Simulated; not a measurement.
# Al3Cu: a test of stability by relaxation and further scans

This session takes Al3Cu and sets out to break the symmetry and see whether a relaxation comes back.

Program: an electronic-structure code. Level of theory: DFT r2SCAN, scalar-relativistic, plane waves, PAW. These are calculated values, not measurements.

**1. The starting structure**

Symmetry: P4/mmm, No. 123, tetragonal system. Conventional cell: a = 2.774 Å, b = 2.774 Å, c = 7.592 Å, α = 90.00°, β = 90.00°, γ = 90.00°. Around Al (site symmetry 4/mmm) lie 12 Al at 2.77 to 2.88 Å. Al (site symmetry 4mm) is surrounded by 4 Cu at 2.59 Å and 8 Al at 2.77 to 2.88 Å. Cu (site symmetry 4/mmm) has 8 Al at 2.59 Å and 4 Cu at 2.77 Å in its first shell of neighbours.

As a file:

```cif
data_structure
_symmetry_space_group_name_H-M 'P 1'
_symmetry_Int_Tables_number 1
_cell_length_a 2.7738
_cell_length_b 2.7738
_cell_length_c 7.5919
_cell_angle_alpha 90.000
_cell_angle_beta 90.000
_cell_angle_gamma 90.000
_cell_volume 58.41
loop_
_atom_site_label
_atom_site_type_symbol
_atom_site_fract_x
_atom_site_fract_y
_atom_site_fract_z
_atom_site_occupancy
Al1 Al 0.00000 0.00000 0.50000 1
Al2 Al 0.50000 0.50000 0.22264 1
Al3 Al 0.50000 0.50000 0.77736 1
Cu1 Cu 0.00000 0.00000 0.00000 1
```

It goes back to an entry of the Materials Project, which need not be the stable form.

This cell was relaxed beforehand with the same method: volume 14.60 Å³/atom, gap on the mesh none (metal).

**2. The reference: the undisturbed cell on the scan's mesh**

input.yaml

```yaml
crystal:
  lattice:
    - [2.7737808629, 0.0, 0.0]
    - [0.0, 2.7737808629, 0.0]
    - [0.0, 0.0, 7.591863114]
  atoms:
    - { symbol: Al, position: [0.0, 0.0, 0.5] }
    - { symbol: Al, position: [0.5, 0.5, 0.2226430005] }
    - { symbol: Al, position: [0.5, 0.5, 0.7773569995] }
    - { symbol: Cu, position: [0.0, 0.0, 0.0] }
basis:
  ecutwfc: 500
kpoints:
  mp_grid: { grid: [12, 12, 6] }
hamiltonian:
  xc: r2scan
scf:
  occupations: { method: gaussian, width: 0.15 }
output:
  forces: true
  stress: true
  eigenvalues: true
```

The run is started by

```console
dft run input.yaml --threads 2 --pin off --max-ram 5120MiB --backend cpu --events-out ev --progress --plain --runs-dir out
```

What it wrote:

```text
Warning: RAYON_NUM_THREADS=2 ignored (pool sized by the plan → 2); use --threads N
Engine: dft, x86_64-unknown-linux-gnu
Pseudopotentials: kind: paw
Pseudopotential: Al, paw, valence charge 3, recommended cutoff 500 eV (meta_gga), Al.paw
Pseudopotential: Cu, paw, valence charge 19, recommended cutoff 500 eV (meta_gga), Cu.paw
Functional definition: r2SCAN
  parameter k0 = 0.174
  parameter k1 = 0.065
  parameter a1 = 4.9479
  exchange = r2scan_x(k0 = k0, k1 = k1, a1 = a1)
  correlation = r2scan_c
Crystal: 4 atoms, lattice volume = 58.411 Å³
Basis set: ecut = 500 eV, 1475 PW (Γ), exchange–correlation on 96×96×240 points (64 copies of the dense FFT grid, shifted against one another)
Bands: 18, of which v1, the nominal top of the filled ones, is band 14 counted from 1 (13 counted from 0)
Symmetry: 16 space group operations
Space group: P4/mmm (ITA 123), of the structure as read, at distance tolerance 3.9e-5 Å
k-points: 112 of 864
Non-local potential: Al, projectors of the file, l = 0: 2, l = 1: 2, l = 2: 1
Non-local potential: Cu, projectors of the file, l = 0: 3, l = 1: 2, l = 2: 3, l = 3: 1
PAW form: soft (Blöchl's): semilocal exchange-correlation on the pseudo side does not see the compensation charge
PAW frozen core: Al, regenerated for the run's functional (the file was generated under x = pbe(κ = 0.804, μ = 0.2195149727645171), c = pbe(β = 0.06672455060314922))
PAW frozen core: Cu, regenerated for the run's functional (the file was generated under x = pbe(κ = 0.804, μ = 0.2195149727645171), c = pbe(β = 0.06672455060314922))
PAW one-centre angular grid: Al, 302 points (default); XC on 160 Gauss nodes
PAW one-centre angular grid: Cu, 590 points (default); XC on 160 Gauss nodes
Initial density: superposition of atomic densities (neutral atoms: chi_scale 0, normalization atom), corrected by the library's trained network
Initial wavefunctions: pseudopotential atomic-orbital guess
Functional: x = r2scan, c = r2scan; τ floored in thin density (d = 2e-4 eV/Å³)
SCF iter   1: F=—  HF=-8252.847681 eV  |F-HF|=—  |Δ(HF+E_count)|=         —  Δρ=2.23e-2  dr2=2.91e-1  dr2_τ=1.56e-2  ethr=1.77e-3  ⟨swp⟩=5.9  Hψ=10633  notcnv=0
preconditioner: auto → Kerker (q_TF=auto, 2.414 Å⁻¹)  [metal: Δε(μ)=0.008 eV  Ē_g=7.895 eV  σ=0.150 eV  W_gap=0.03  n_scr=16 (ndim 8)  ℏωp=21.7 eV  f_vac=0.000  D(μ)=1.28/eV (n_scr^D=4)]
SCF iter   2: F=—  HF=-8252.871608 eV  |F-HF|=—  |Δ(HF+E_count)|=   2.39e-2  Δρ=1.82e-2  dr2=1.03e-1  dr2_τ=1.08e-3  ethr=1.04e-3  ⟨swp⟩=2.0  Hψ=4210  notcnv=0  defer=24
SCF iter   3: F=—  HF=-8252.841909 eV  |F-HF|=—  |Δ(HF+E_count)|=   2.97e-2  Δρ=5.19e-3  dr2=3.38e-2  dr2_τ=4.73e-5  ethr=3.67e-4  ⟨swp⟩=2.0  Hψ=3329  notcnv=0  defer=24
SCF iter   4: F=—  HF=-8252.837402 eV  |F-HF|=—  |Δ(HF+E_count)|=   4.51e-3  Δρ=1.46e-3  dr2=1.64e-3  dr2_τ=9.90e-6  ethr=1.21e-4  ⟨swp⟩=1.0  Hψ=2914  notcnv=0  defer=24
SCF iter   5: F=—  HF=-8252.837546 eV  |F-HF|=—  |Δ(HF+E_count)|=   1.44e-4  Δρ=7.66e-4  dr2=8.85e-4  dr2_τ=2.08e-6  ethr=5.85e-6  ⟨swp⟩=2.2  Hψ=2672  notcnv=0  defer=24
SCF iter   6: F=—  HF=-8252.837424 eV  |F-HF|=—  |Δ(HF+E_count)|=   1.22e-4  Δρ=2.79e-4  dr2=5.03e-5  dr2_τ=1.14e-7  ethr=3.16e-6  ⟨swp⟩=1.5  Hψ=2096  notcnv=0  defer=24
SCF iter   7: F=—  HF=-8252.837423 eV  |F-HF|=—  |Δ(HF+E_count)|=   1.06e-6  Δρ=4.86e-5  dr2=1.42e-6  dr2_τ=8.56e-9  ethr=1.80e-7  ⟨swp⟩=1.9  Hψ=2446  notcnv=0  defer=24
SCF iter   8: F=—  HF=-8252.837423 eV  |F-HF|=—  |Δ(HF+E_count)|=   1.27e-7  Δρ=1.97e-5  dr2=2.00e-7  dr2_τ=7.32e-10  ethr=5.07e-9  ⟨swp⟩=2.4  Hψ=3082  notcnv=0  defer=24
SCF iter   9: F=-8252.837423 eV  HF=-8252.837423 eV  |F-HF|=2.19e-9  |Δ(HF+E_count)|=   8.82e-9  Δρ=3.68e-6  dr2=7.00e-9  dr2_τ=1.74e-11  ethr=3.57e-10  ⟨swp⟩=5.0  Hψ=6993  notcnv=0
the search or the solves at the SCF's close seem to have found levels that the self-consistency loop had missed (the run counts 1). By its estimate they hold under 1e-12 electrons; where the run keeps them, the occupations were computed again with them
SCF 1 converged in 9 iterations: F = -8252.837423 eV  dr2 = 7.00e-9
SCF converged after 9 iterations
Free energy (F): -8252.837423 eV
Harris-Foulkes:  -8252.837423 eV  (|F-HF|=2.19e-9)
Internal energy: -8252.821391 eV  (E = F + TS)
E sigma→0 (E₀):  -8252.829407 eV
Entropy (-TS):   -0.016031 eV (-4.008 meV/atom)
Fermi energy:    10.310614 eV
--- Per-component energies (eV) ---
  E_band       = -475.901315
  E_kinetic    = 370.778933
  E_local      = -7552.361366  (includes V_loc(G=0)·N_el)
  E_nonlocal   = 420.432892
  E_hartree    = 3494.328027
  E_xc         = -195.459210
  E_vxc        = -220.837524  (∫ρ·V_xc dr)
  E_paw        = -3094.405780  (= ΣΔE_a)
  E_vpaw       = -495.692906  (= ΣTr[D̂ρ^β])
  E_aug_tail   = 0.000145  (compensation charges beyond the density's cutoff)
  E_vtau       = 13.115708  (kinetic-family band-sum trace: ∫τ·v_τ [+ j·A + Jᵃ·Aᵃ] dr)
  E_ewald      = -1695.653600
  E_core_change = -0.481432  (= ΣΔE_core)
  E_smearing   = -0.016031  (= −TS)
  E_closure    = 0.000000  (closes the sum)
  Σ components = -8252.837423   (vs F -8252.837423, Δ=0.00e0)
--- Forces (eV/Å), atoms counted from 1 ---
  atom   1  Al     0.00000000     0.00000000     0.00000000
  atom   2  Al     0.00000000     0.00000000     0.00078964
  atom   3  Al     0.00000000     0.00000000    -0.00078964
  atom   4  Cu    -0.00000000     0.00000000     0.00000000
  max |Σ_I F_I| component: 4.34e-19 eV/Å
--- Stress (GPa, compression-positive) ---
        0.208973       0.000000       0.000000
        0.000000       0.208973       0.000000
        0.000000       0.000000      -0.228686
  P = ⅓ Tr σ = 0.0631 GPa (0.631 kbar)
--- Band table (eV; the first three rows and the last of 112) ---
  k-point 0: bands = ["-107.2160", "-63.0698", "-62.9906", "-62.9906", "-1.6001", "0.9467", "1.2849", "5.6537", "5.7117", "6.6005", "6.6005", "6.9986", "8.3276", "10.8759", "16.9777", "17.4800", "17.4800", "18.6264"]
  k-point 1: bands = ["-107.2160", "-63.0698", "-62.9906", "-62.9906", "-1.5240", "0.2863", "2.0732", "5.6178", "5.6538", "6.6005", "6.6005", "6.9986", "7.6793", "11.7404", "16.9765", "17.5529", "17.5529", "18.5979"]
  k-point 2: bands = ["-107.2160", "-63.0698", "-62.9906", "-62.9906", "-1.2975", "-0.3784", "3.1080", "5.1776", "5.6538", "6.6004", "6.6004", "6.8697", "6.9986", "13.3403", "16.9741", "17.6039", "17.7698", "17.7698"]
  k-point 111: bands = ["-107.2133", "-63.0660", "-63.0107", "-63.0107", "4.7424", "5.4597", "5.4597", "6.3153", "7.3784", "8.3574", "8.3574", "8.5186", "8.5186", "9.7914", "9.8050", "10.9439", "12.2963", "13.7385"]
```

Run time: 25 s. Hardware: 2 threads of Intel Xeon at 2.50GHz (Skylake/Cascade Lake), shared host; peak memory 0.59 GiB.

The reference gives a free energy of -8252.8374 eV, pressure 0.06 GPa, largest force 0.001 eV/Å and gap on the mesh none (metal).

**3. Breaking the symmetry**

Cell sheared at random, sigma 0.06, atoms nudged by 0.01 Å. Displacements in the unstrained cell, with the mean shift removed:

| atom | ux (Å) | uy (Å) | uz (Å) |
| --- | --- | --- | --- |
| Al1 | -0.014 | 0.010 | -0.001 |
| Al2 | 0.005 | -0.003 | -0.002 |
| Al3 | 0.010 | -0.017 | 0.004 |
| Cu4 | -0.001 | 0.010 | -0.001 |

Strain (xx, yy, zz, yz, xz, xy; engineering shear): (0.0442, -0.0350, -0.0093, -0.0933, 0.2046, 0.0413).

**4. The disturbed cell, one point**

input.yaml

```yaml
crystal:
  lattice:
    - [2.8964990833, 0.0572625966, 0.2838239793]
    - [0.0572625966, 2.6767392798, -0.1293968304]
    - [0.7768287784, -0.354160286, 7.5215859275]
  atoms:
    - { symbol: Al, position: [-0.0051743073, 0.0037022911, 0.4999126146] }
    - { symbol: Al, position: [0.5017045088, 0.4988744515, 0.2223148688] }
    - { symbol: Al, position: [0.5037110512, 0.4938653729, 0.7779414885] }
    - { symbol: Cu, position: [-0.0002412527, 0.0035578845, -0.000168972] }
basis:
  ecutwfc: 500
kpoints:
  mp_grid: { grid: [12, 12, 6] }
hamiltonian:
  xc: r2scan
scf:
  occupations: { method: gaussian, width: 0.15 }
output:
  forces: true
  stress: true
  eigenvalues: true
```

The run is started by

```console
dft run input.yaml --threads 2 --pin off --max-ram 5120MiB --backend cpu --events-out ev --progress --plain --runs-dir out
```

What it wrote (excerpt; [...] marks lines left out):

```text
Warning: RAYON_NUM_THREADS=2 ignored (pool sized by the plan → 2); use --threads N
[...]
Pseudopotentials: kind: paw
Pseudopotential: Al, paw, valence charge 3, recommended cutoff 500 eV (meta_gga), Al.paw
Pseudopotential: Cu, paw, valence charge 19, recommended cutoff 500 eV (meta_gga), Cu.paw
Functional definition: r2SCAN
[...]
Crystal: 4 atoms, lattice volume = 57.557 Å³
[...]
  atom   4  Cu     0.06244415    -0.11658278    -0.08240175
[...]
--- Stress (GPa, compression-positive) ---
        3.976346      -6.417063     -11.663038
       -6.417063      10.549994       7.248099
      -11.663040       7.248101      10.708966
  P = ⅓ Tr σ = 8.4118 GPa (84.118 kbar)
--- Band table (eV; the first three rows and the last of 436) ---
  k-point 0: bands = ["-107.2055", "-63.1611", "-62.9611", "-62.9019", "-1.5372", "1.1770", "1.4734", "5.5832", "5.7454", "6.4255", "6.6275", "7.0668", "8.8151", "11.5500", "16.4683", "16.6252", "16.7325", "17.8663"]
[...]
```

Wall time 93 s (2 threads of Intel Xeon at 2.50GHz (Skylake/Cascade Lake), shared host); peak memory 0.91 GiB.

(Continued in part 2 of 3.)
